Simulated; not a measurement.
# CH3NO4Ti: a spread of methods and bases

Aim: run CH3NO4Ti under a spread of inputs, and see what each costs and gives.

Computed with an electronic-structure code, Gaussian basis. Level: the settings change from run to run.

**1. The geometry**

An earlier PBE0-D4 in a triple-zeta def2 set relaxation fixed the geometry.

SMILES `O=C=[N][Ti]([OH])([OH])[OH]`, 10 atoms, charge 0, spin multiplicity 1.

Atoms are counted from 1 here; the program's logs count them from 0.

Bond lengths: O1–C2 1.167 Å, C2–N3 1.199 Å, N3–Ti4 1.906 Å, Ti4–O5 1.784 Å, Ti4–O6 1.783 Å, Ti4–O7 1.789 Å, O5–H8 0.957 Å, O6–H9 0.958 Å, O7–H10 0.959 Å. Angles: O1–C2–N3 179.4°, C2–N3–Ti4 173.0°, N3–Ti4–O5 108.3°, N3–Ti4–O6 108.7°, N3–Ti4–O7 110.7°, O5–Ti4–O6 111.2°, O5–Ti4–O7 109.4°, O6–Ti4–O7 108.6°, Ti4–O5–H8 135.6°, Ti4–O6–H9 134.6°, Ti4–O7–H10 130.0°.

**2. CCSD/def2-SVP**

Set apart from the defaults: high accuracy.

in.yaml

```yaml
crystal:
  periodic: [false, false, false]
  atoms:
    - {symbol: O, position_ang: [1.771868, -2.759651, 1.814659]}
    - {symbol: C, position_ang: [1.213756, -1.877999, 1.292043]}
    - {symbol: N, position_ang: [0.632543, -0.971935, 0.764669]}
    - {symbol: Ti, position_ang: [-0.148736, 0.437002, -0.254449]}
    - {symbol: O, position_ang: [-1.265838, -0.285963, -1.443162]}
    - {symbol: O, position_ang: [-1.009740, 1.535050, 0.855976]}
    - {symbol: O, position_ang: [1.112318, 1.369157, -1.116465]}
    - {symbol: H, position_ang: [-2.209844, -0.257033, -1.600077]}
    - {symbol: H, position_ang: [-1.411401, 1.439288, 1.720182]}
    - {symbol: H, position_ang: [1.398076, 1.320882, -2.030377]}
basis:
  gaussian: {orbitals: def2-SVP}
hamiltonian: {xc: {name: HF}}
correlation: {method: ccsd}
accuracy: high
```

Run with:

```bash
> dft run in.yaml --threads 4 --pin off --events-out ev --progress --plain --max-ram 11315MiB
```

Output, cut to the lines that bear on the results:

```text
Functional definition: HF
  name "HF"
  cite "Fock, Z. Phys. 61, 126 (1930) doi:10.1007/BF01340294"
  parent pbe
[...]
2938 factors; integrals over basis functions are off by at most 2.1e-8 eV
[...]
mean field -33788.42329525 eV, -1241.7016534847 hartree, gradient 2.7e-8 eV, S^2 0.000000; 0 other end points of the search recorded, 0 dependent functions left out
11 core orbitals not correlated: weight in the atoms' cores, before any rotation towards them, 1.000 or more for the frozen orbitals, at most 0.000 for the correlated occupied ones
reference -33788.42329525 eV, -1241.7016534847 hartree; 24, 24 occupied and 95, 95 virtual orbitals, 2938 factors
second order -36.37639177 eV of doubles, -0.00000000 eV of singles
cycle   1  -34.73151538 eV  change     1.6e0 eV  update   2.6e-1
[...]
cycle  25  -36.36180028 eV  change  -7.0e-12 eV  update   4.7e-9
Total energy: -33824.78509554 eV, -1243.0379249983 hartree
```

Wall time 46 s (4 threads of Arm Neoverse V2, shared host); peak memory 1.7 GiB.

T1 0.022.

**3. RPA/cc-pVDZ**

Options: multiplicity 3, coordinates scaled by 0.96.

in.yaml

```yaml
crystal:
  periodic: [false, false, false]
  atoms:
    - {symbol: O, position_ang: [1.700993, -2.649265, 1.742073]}
    - {symbol: C, position_ang: [1.165205, -1.802879, 1.240361]}
    - {symbol: N, position_ang: [0.607241, -0.933058, 0.734083]}
    - {symbol: Ti, position_ang: [-0.142787, 0.419522, -0.244271]}
    - {symbol: O, position_ang: [-1.215205, -0.274525, -1.385436]}
    - {symbol: O, position_ang: [-0.969350, 1.473648, 0.821737]}
    - {symbol: O, position_ang: [1.067825, 1.314391, -1.071807]}
    - {symbol: H, position_ang: [-2.121451, -0.246752, -1.536073]}
    - {symbol: H, position_ang: [-1.354945, 1.381717, 1.651374]}
    - {symbol: H, position_ang: [1.342153, 1.268047, -1.949162]}
basis:
  gaussian: {orbitals: cc-pVDZ}
magnetization: {spin_polarized: true, initial_magnetization: 2}
hamiltonian: {xc: {name: HSE06}}
correlation: {method: rpa}
```

Launched as before.

Output, cut to the lines that bear on the results:

```text
Functional definition: HSE06
  name "HSE06"
  cite "Heyd, Scuseria & Ernzerhof, J. Chem. Phys. 118, 8207 (2003) doi:10.1063/1.1564060"
  cite "Krukau, Vydrov, Izmaylov & Scuseria, J. Chem. Phys. 125, 224106 (2006) doi:10.1063/1.2404663"
  cite "Heyd & Scuseria, J. Chem. Phys. 120, 7274 (2004) doi:10.1063/1.1668634"
  cite "Ernzerhof & Perdew, J. Chem. Phys. 109, 3313 (1998) doi:10.1063/1.476928"
  cite "Perdew, Burke & Ernzerhof, Phys. Rev. Lett. 77, 3865 (1996) doi:10.1103/PhysRevLett.77.3865"
  parent pbe
[...]
  # The whole range is PBE's own exchange, as in plane waves. The composition of these papers is wPBEh.
[...]
1367 factors; integrals over basis functions are off by at most 1.5e-3 eV
109 factors; integrals over basis functions are off by at most 1.2e-6 eV
[...]
mean field -33862.35237190 eV, -1244.4184969405 hartree, gradient 6.8e-6 eV, S^2 2.010152; 10 other end points of the search recorded, 0 dependent functions left out
11 core orbitals not correlated: weight in the atoms' cores, before any rotation towards them, 1.000 or more for the frozen orbitals, at most 0.000 for the correlated occupied ones
reference -33793.44203307 eV, -1241.8860886975 hartree; 25, 23 occupied and 106, 108 virtual orbitals, 1367 factors
Total energy: -33843.92034684 eV, -1243.7411325131 hartree
```

Wall time 78 s (4 threads of Arm Neoverse V2, shared host); peak memory 0.86 GiB.

⟨S²⟩ 2.010.

**4. BHLYP/def2-TZVP**

This run has charge +1, multiplicity 2, atoms shaken by 0.03 Å, a grid of angular degree 23, D3(BJ) dispersion.

in.yaml

```yaml
crystal:
  periodic: [false, false, false]
  atoms:
    - {symbol: O, position_ang: [1.791662, -2.733168, 1.844943]}
    - {symbol: C, position_ang: [1.190933, -1.876073, 1.267476]}
    - {symbol: N, position_ang: [0.633637, -0.955770, 0.813481]}
    - {symbol: Ti, position_ang: [-0.184060, 0.428979, -0.256006]}
    - {symbol: O, position_ang: [-1.262968, -0.292332, -1.485441]}
    - {symbol: O, position_ang: [-1.033847, 1.562305, 0.874494]}
    - {symbol: O, position_ang: [1.116558, 1.363225, -1.176231]}
    - {symbol: H, position_ang: [-2.232623, -0.244793, -1.601261]}
    - {symbol: H, position_ang: [-1.401847, 1.431047, 1.758122]}
    - {symbol: H, position_ang: [1.373655, 1.275061, -2.033770]}
basis:
  gaussian: {orbitals: def2-TZVP, final_grid: {core_spheres: 8, valence_spheres: 7, degree: 23}}
total_charge: 1
magnetization: {spin_polarized: true, initial_magnetization: 1}
hamiltonian: {xc: {name: BHLYP}, dispersion: d3bj}
```

The command is unchanged.

Output:

```text
Functional definition: BHLYP
  name "BHLYP"
  cite "Becke, J. Chem. Phys. 98, 1372 (1993) doi:10.1063/1.464304"
  cite "Becke, Phys. Rev. A 38, 3098 (1988) doi:10.1103/PhysRevA.38.3098"
  cite "Lee, Yang & Parr, Phys. Rev. B 37, 785 (1988) doi:10.1103/PhysRevB.37.785"
  parameter a = 0.5
  exchange = (1 - a)*b88_x + a*exact_x
  correlation = lyp_c
1750 factors; their error is unknown
mean field evaluation 1: about -33847.6728 eV, gradient 8.5e1 eV
mean field evaluation 2: about -33573.0985 eV, gradient 3.2e2 eV
mean field evaluation 4: about -33870.4998 eV, gradient 1.7e1 eV
mean field evaluation 8: about -33871.6615 eV, gradient 3.9e-1 eV
mean field evaluation 16: about -33871.9785 eV, gradient 4.2e-2 eV
mean field evaluation 32: about -33871.9834 eV, gradient 1.3e-5 eV
mean field -33871.98337718 eV, -1244.7724298563 hartree, gradient 5.2e-6 eV, S^2 0.809208; 2 other end points of the search recorded, 0 dependent functions left out
reference -33871.98356537 eV, -1244.7724367724 hartree; 35, 34 occupied and 214, 215 virtual orbitals, 1750 factors
Total energy: -33872.30292674 eV, -1244.7841730860 hartree
```

Wall time 26 s (4 threads of Arm Neoverse V2, shared host); peak memory 1.5 GiB.

⟨S²⟩ 0.809.

**5. SPW92/cc-pVTZ**

Options: charge +1, multiplicity 2.

in.yaml

```yaml
crystal:
  periodic: [false, false, false]
  atoms:
    - {symbol: O, position_ang: [1.771868, -2.759651, 1.814659]}
    - {symbol: C, position_ang: [1.213756, -1.877999, 1.292043]}
    - {symbol: N, position_ang: [0.632543, -0.971935, 0.764669]}
    - {symbol: Ti, position_ang: [-0.148736, 0.437002, -0.254449]}
    - {symbol: O, position_ang: [-1.265838, -0.285963, -1.443162]}
    - {symbol: O, position_ang: [-1.009740, 1.535050, 0.855976]}
    - {symbol: O, position_ang: [1.112318, 1.369157, -1.116465]}
    - {symbol: H, position_ang: [-2.209844, -0.257033, -1.600077]}
    - {symbol: H, position_ang: [-1.411401, 1.439288, 1.720182]}
    - {symbol: H, position_ang: [1.398076, 1.320882, -2.030377]}
basis:
  gaussian: {orbitals: cc-pVTZ}
total_charge: 1
magnetization: {spin_polarized: true, initial_magnetization: 1}
hamiltonian: {xc: {name: SPW92}}
```

The command is unchanged.

Output, cut to the lines that bear on the results:

```text
Functional definition: SPW92
  name "SPW92"
  cite "Dirac, Proc. Camb. Phil. Soc. 26, 376 (1930) doi:10.1017/S0305004100016108"
  cite "Slater, Phys. Rev. 81, 385 (1951) doi:10.1103/PhysRev.81.385"
  cite "Perdew & Wang, Phys. Rev. B 45, 13244 (1992) doi:10.1103/PhysRevB.45.13244"
[...]
1694 factors; their error is unknown
[...]
mean field -33745.80869415 eV, -1240.1355957794 hartree, gradient 8.4e-6 eV, S^2 0.754374; 10 other end points of the search recorded, 0 dependent functions left out
reference -33745.80876380 eV, -1240.1355983389 hartree; 35, 34 occupied and 255, 256 virtual orbitals, 1694 factors
Total energy: -33745.80876380 eV, -1240.1355983389 hartree
```

Wall time 17 s (4 threads of Arm Neoverse V2, shared host); peak memory 0.7 GiB.

⟨S²⟩ 0.754.

**6. RPBE/6-31G***

Options: charge -1, multiplicity 2, atoms shaken by 0.15 Å, D4 dispersion.

in.yaml

```yaml
crystal:
  periodic: [false, false, false]
  atoms:
    - {symbol: O, position_ang: [1.569678, -2.944860, 1.685018]}
    - {symbol: C, position_ang: [1.130593, -1.839413, 1.334670]}
    - {symbol: N, position_ang: [0.689811, -0.967597, 0.870323]}
    - {symbol: Ti, position_ang: [-0.181249, 0.157338, -0.303616]}
    - {symbol: O, position_ang: [-1.208525, -0.304276, -1.391654]}
    - {symbol: O, position_ang: [-0.920549, 1.627889, 0.996567]}
    - {symbol: O, position_ang: [1.122109, 1.678702, -1.051336]}
    - {symbol: H, position_ang: [-2.356356, -0.147427, -1.635469]}
    - {symbol: H, position_ang: [-1.558411, 1.366666, 1.803784]}
    - {symbol: H, position_ang: [1.432693, 1.182233, -1.950747]}
basis:
  gaussian: {orbitals: "6-31G*"}
total_charge: -1
magnetization: {spin_polarized: true, initial_magnetization: 1}
hamiltonian: {xc: {name: RPBE}, dispersion: d4}
output: {forces: true}
```

The command is unchanged.

Output, cut to the lines that bear on the results:

```text
Functional definition: RPBE
  name "RPBE"
  cite "Hammer, Hansen & Nørskov, Phys. Rev. B 59, 7413 (1999) doi:10.1103/PhysRevB.59.7413"
  cite "Perdew, Burke & Ernzerhof, Phys. Rev. Lett. 77, 3865 (1996) doi:10.1103/PhysRevLett.77.3865"
[...]
1421 factors; their error is unknown
[...]
mean field -33877.23130659 eV, -1244.9652877052 hartree, gradient 1.3e-5 eV, S^2 0.754440; 8 other end points of the search recorded, 0 dependent functions left out
[...]
reference -33877.23138062 eV, -1244.9652904258 hartree; 36, 35 occupied and 96, 97 virtual orbitals, 1421 factors
Total energy: -33878.05925152 eV, -1244.9957141199 hartree
Atom 0 at     1.569678    -2.944860     1.685018 Å, force    -0.190168     1.550867     0.241093 eV/Å
Atom 1 at     1.130593    -1.839413     1.334670 Å, force     7.779116   -17.371704     7.506807 eV/Å
Atom 2 at     0.689811    -0.967597     0.870323 Å, force    -6.069471    12.786735    -5.789371 eV/Å
Atom 3 at    -0.181249     0.157338    -0.303616 Å, force     4.943375     9.832204     5.149801 eV/Å
Atom 4 at    -1.208525    -0.304276    -1.391654 Å, force    -5.813704    -3.133845    -5.987888 eV/Å
Atom 5 at    -0.920549     1.627889     0.996567 Å, force    -1.298884    -2.046378     0.991223 eV/Å
Atom 6 at     1.122109     1.678702    -1.051336 Å, force    -0.298288    -3.417480    -2.011124 eV/Å
Atom 7 at    -2.356356    -0.147427    -1.635469 Å, force     0.055273    -0.091302    -0.016297 eV/Å
Atom 8 at    -1.558411     1.366666     1.803784 Å, force     1.671823     0.395149    -2.310179 eV/Å
Atom 9 at     1.432693     1.182233    -1.950747 Å, force    -0.779072     1.495755     2.225937 eV/Å
Dipole moment:    -0.009934    -0.536873    -0.029252 e Å
```

Run time: 8 s. Hardware: 4 threads of Arm Neoverse V2, shared host; peak memory 0.29 GiB.

Largest force 20.461 eV/Å, ⟨S²⟩ 0.754.

**7. PBE-QIDH/def2-mTZVPP**

Set apart from the defaults: coordinates scaled by 0.92, relativity set to none.

in.yaml

```yaml
crystal:
  periodic: [false, false, false]
  atoms:
    - {symbol: O, position_ang: [1.630119, -2.538879, 1.669487]}
    - {symbol: C, position_ang: [1.116655, -1.727759, 1.188680]}
    - {symbol: N, position_ang: [0.581939, -0.894180, 0.703496]}
    - {symbol: Ti, position_ang: [-0.136838, 0.402042, -0.234093]}
    - {symbol: O, position_ang: [-1.164571, -0.263086, -1.327709]}
    - {symbol: O, position_ang: [-0.928960, 1.412246, 0.787498]}
    - {symbol: O, position_ang: [1.023332, 1.259624, -1.027148]}
    - {symbol: H, position_ang: [-2.033057, -0.236471, -1.472070]}
    - {symbol: H, position_ang: [-1.298489, 1.324145, 1.582567]}
    - {symbol: H, position_ang: [1.286229, 1.215212, -1.867947]}
basis:
  gaussian: {orbitals: def2-mTZVPP}
hamiltonian: {xc: {name: PBE-QIDH}, pseudopotentials: {relativity: none}}
```

The command is unchanged.

Output, cut to the lines that bear on the results:

```text
Functional definition: PBE-QIDH
  name "PBE-QIDH"
  cite "Brémond, Sancho-García, Pérez-Jiménez & Adamo, J. Chem. Phys. 141, 031101 (2014) doi:10.1063/1.4890314"
  cite "Perdew, Burke & Ernzerhof, Phys. Rev. Lett. 77, 3865 (1996) doi:10.1103/PhysRevLett.77.3865"
[...]
1735 factors; integrals over basis functions are off by at most 1.4e-3 eV
[...]
mean field -33846.27450505 eV, -1243.8276462316 hartree, gradient 3.2e-6 eV, S^2 0.000000; 0 other end points of the search recorded, 0 dependent functions left out
11 core orbitals not correlated: weight in the atoms' cores, before any rotation towards them, 1.000 or more for the frozen orbitals, at most 0.000 for the correlated occupied ones
reference -33846.27451587 eV, -1243.8276466294 hartree; 24, 24 occupied and 152, 152 virtual orbitals, 1735 factors
second order -44.93286827 eV of doubles, -0.00000000 eV of singles
Total energy: -33861.25213863 eV, -1244.3780641135 hartree
```

Wall time 6 s (4 threads of Arm Neoverse V2, shared host); peak memory 0.56 GiB.

**8. LC-wPBE/def2-mTZVP**

Set apart from the defaults: unrestricted orbitals.

in.yaml

```yaml
crystal:
  periodic: [false, false, false]
  atoms:
    - {symbol: O, position_ang: [1.771868, -2.759651, 1.814659]}
    - {symbol: C, position_ang: [1.213756, -1.877999, 1.292043]}
    - {symbol: N, position_ang: [0.632543, -0.971935, 0.764669]}
    - {symbol: Ti, position_ang: [-0.148736, 0.437002, -0.254449]}
    - {symbol: O, position_ang: [-1.265838, -0.285963, -1.443162]}
    - {symbol: O, position_ang: [-1.009740, 1.535050, 0.855976]}
    - {symbol: O, position_ang: [1.112318, 1.369157, -1.116465]}
    - {symbol: H, position_ang: [-2.209844, -0.257033, -1.600077]}
    - {symbol: H, position_ang: [-1.411401, 1.439288, 1.720182]}
    - {symbol: H, position_ang: [1.398076, 1.320882, -2.030377]}
basis:
  gaussian: {orbitals: def2-mTZVP}
magnetization: {spin_polarized: true, initial_magnetization: 0}
hamiltonian: {xc: {name: LC-wPBE}}
output: {forces: true}
```

Same command.

Output, cut to the lines that bear on the results:

```text
Functional definition: LC-wPBE
  name "LC-wPBE"
  cite "Vydrov & Scuseria, J. Chem. Phys. 125, 234109 (2006) doi:10.1063/1.2409292"
  cite "Heyd & Scuseria, J. Chem. Phys. 120, 7274 (2004) doi:10.1063/1.1668634"
  cite "Ernzerhof & Perdew, J. Chem. Phys. 109, 3313 (1998) doi:10.1063/1.476928"
  cite "Perdew, Burke & Ernzerhof, Phys. Rev. Lett. 77, 3865 (1996) doi:10.1103/PhysRevLett.77.3865"
  parent pbe
[...]
1404 factors; their error is unknown
547 factors; integrals over basis functions are off by at most 2.4e-5 eV
[...]
mean field -33876.82550061 eV, -1244.9503746102 hartree, gradient 6.2e-5 eV, S^2 0.000000; 0 other end points of the search recorded, 0 dependent functions left out
[...]
reference -33876.82550061 eV, -1244.9503746105 hartree; 35, 35 occupied and 141, 141 virtual orbitals, 1404 factors
Total energy: -33876.82550061 eV, -1244.9503746105 hartree
Atom 0 at     1.771868    -2.759651     1.814659 Å, force     0.048726    -0.072313     0.037516 eV/Å
Atom 1 at     1.213756    -1.877999     1.292043 Å, force    -0.181453     0.273415    -0.146919 eV/Å
Atom 2 at     0.632543    -0.971935     0.764669 Å, force     0.211597    -0.332438     0.205471 eV/Å
Atom 3 at    -0.148736     0.437002    -0.254449 Å, force    -0.124596     0.111263    -0.096535 eV/Å
Atom 4 at    -1.265838    -0.285963    -1.443162 Å, force     0.251688    -0.053080    -0.017179 eV/Å
Atom 5 at    -1.009740     1.535050     0.855976 Å, force     0.091766     0.103567    -0.215429 eV/Å
Atom 6 at     1.112318     1.369157    -1.116465 Å, force    -0.039098     0.046907     0.226516 eV/Å
Atom 7 at    -2.209844    -0.257033    -1.600077 Å, force    -0.208705     0.049153     0.017121 eV/Å
Atom 8 at    -1.411401     1.439288     1.720182 Å, force    -0.072668    -0.083431     0.178641 eV/Å
Atom 9 at     1.398076     1.320882    -2.030377 Å, force     0.022742    -0.043043    -0.189203 eV/Å
Dipole moment:    -0.590978     0.324843    -0.321131 e Å
```

Run time: 6 s. Hardware: 4 threads of Arm Neoverse V2, shared host; peak memory 0.49 GiB.

Largest force 0.444 eV/Å, dipole 3.59 D, ⟨S²⟩ 0.000.

**9. LC-wPBE/ANO-RCC-VTZP**

This run has atoms shaken by 0.08 Å, high accuracy.

in.yaml

```yaml
crystal:
  periodic: [false, false, false]
  atoms:
    - {symbol: O, position_ang: [1.666731, -2.754889, 1.818686]}
    - {symbol: C, position_ang: [1.308226, -1.891744, 1.364647]}
    - {symbol: N, position_ang: [0.663407, -0.905625, 0.709902]}
    - {symbol: Ti, position_ang: [-0.045929, 0.503118, -0.306965]}
    - {symbol: O, position_ang: [-1.193030, -0.346076, -1.397787]}
    - {symbol: O, position_ang: [-1.139009, 1.642013, 0.896011]}
    - {symbol: O, position_ang: [1.211495, 1.334968, -1.114333]}
    - {symbol: H, position_ang: [-2.337096, -0.134454, -1.593087]}
    - {symbol: H, position_ang: [-1.332280, 1.424058, 1.736619]}
    - {symbol: H, position_ang: [1.405876, 1.134684, -1.994404]}
basis:
  gaussian: {orbitals: ANO-RCC-VTZP}
hamiltonian: {xc: {name: LC-wPBE}}
accuracy: high
output: {forces: true}
```

The command is unchanged.

Output, cut to the lines that bear on the results:

```text
Functional definition: LC-wPBE
  name "LC-wPBE"
  cite "Vydrov & Scuseria, J. Chem. Phys. 125, 234109 (2006) doi:10.1063/1.2409292"
  cite "Heyd & Scuseria, J. Chem. Phys. 120, 7274 (2004) doi:10.1063/1.1668634"
  cite "Ernzerhof & Perdew, J. Chem. Phys. 109, 3313 (1998) doi:10.1063/1.476928"
  cite "Perdew, Burke & Ernzerhof, Phys. Rev. Lett. 77, 3865 (1996) doi:10.1103/PhysRevLett.77.3865"
  parent pbe
[...]
5415 factors; integrals over basis functions are off by at most 3.8e-9 eV
1083 factors; integrals over basis functions are off by at most 1.6e-9 eV
[...]
mean field -34001.60128649 eV, -1249.5358001653 hartree, gradient 6.5e-8 eV, S^2 0.000000; 0 other end points of the search recorded, 0 dependent functions left out
[...]
reference -34001.60128649 eV, -1249.5358001654 hartree; 35, 35 occupied and 246, 246 virtual orbitals, 5415 factors
[...]
Relativity: scalar
Atom 0 at     1.666731    -2.754889     1.818686 Å, force     6.688565   -14.374746     8.047185 eV/Å
Atom 1 at     1.308226    -1.891744     1.364647 Å, force   -10.765809    19.842854   -12.079886 eV/Å
Atom 2 at     0.663407    -0.905625     0.709902 Å, force     4.000058    -5.032157     3.808036 eV/Å
Atom 3 at    -0.045929     0.503118    -0.306965 Å, force    -4.061463    -0.724313     3.927741 eV/Å
Atom 4 at    -1.193030    -0.346076    -1.397787 Å, force    -5.357086     1.408884    -1.221176 eV/Å
Atom 5 at    -1.139009     1.642013     0.896011 Å, force     2.740647    -0.250458    -6.248106 eV/Å
Atom 6 at     1.211495     1.334968    -1.114333 Å, force     1.036166     1.507621     0.532051 eV/Å
Atom 7 at    -2.337096    -0.134454    -1.593087 Å, force     5.909165    -0.979069     1.108584 eV/Å
Atom 8 at    -1.332280     1.424058     1.736619 Å, force    -0.975164    -1.194587     4.344210 eV/Å
Atom 9 at     1.405876     1.134684    -1.994404 Å, force     0.784921    -0.204029    -2.218638 eV/Å
Dipole moment:    -0.011755    -0.224504    -0.266716 e Å
```

Wall time 5.9 min (4 threads of Arm Neoverse V2, shared host); peak memory 3.7 GiB.

Largest force 25.604 eV/Å, dipole 1.68 D.

**10. All runs side by side**

| level | charge | multiplicity | geometry | functions | energy (eV) | time |
| --- | --- | --- | --- | --- | --- | --- |
| CCSD/def2-SVP | 0 | 1 | relaxed | 130 | -33824.785 | 46 s |
| RPA/cc-pVDZ | 0 | 3 | scaled | 142 | -33843.920 | 78 s |
| BHLYP/def2-TZVP | 1 | 2 | shaken | 249 | -33872.303 | 26 s |
| SPW92/cc-pVTZ | 1 | 2 | relaxed | 290 | -33745.809 | 17 s |
| RPBE/6-31G* | -1 | 2 | shaken | 132 | -33878.059 | 8 s |
| PBE-QIDH/def2-mTZVPP | 0 | 1 | scaled | 187 | -33861.252 | 6 s |
| LC-wPBE/def2-mTZVP | 0 | 1 | relaxed | 176 | -33876.826 | 6 s |
| LC-wPBE/ANO-RCC-VTZP | 0 | 1 | shaken | 281 | -34001.601 | 5.9 min |

**11. What came out**

| quantity | value |
| --- | --- |
| runs | 8 |
| quickest | PBE-QIDH/def2-mTZVPP, 6 s |
| slowest | LC-wPBE/ANO-RCC-VTZP, 5.9 min |
| spread of total energies, same state and geometry | 52.0 eV |

In words: Run time spans a factor of 59, from PBE-QIDH/def2-mTZVPP to LC-wPBE/ANO-RCC-VTZP. The jobs differ in tasks and options as well as level. Total energies at one charge and spin differ by 52 eV between levels, so only differences within one level mean anything. At the PBE0-D4/def2-TZVP geometry and in the same state, the sound runs without point charges leave forces up to 0.44 eV/Å (LC-wPBE/def2-mTZVP), against 25.6 eV/Å where the atoms were moved.
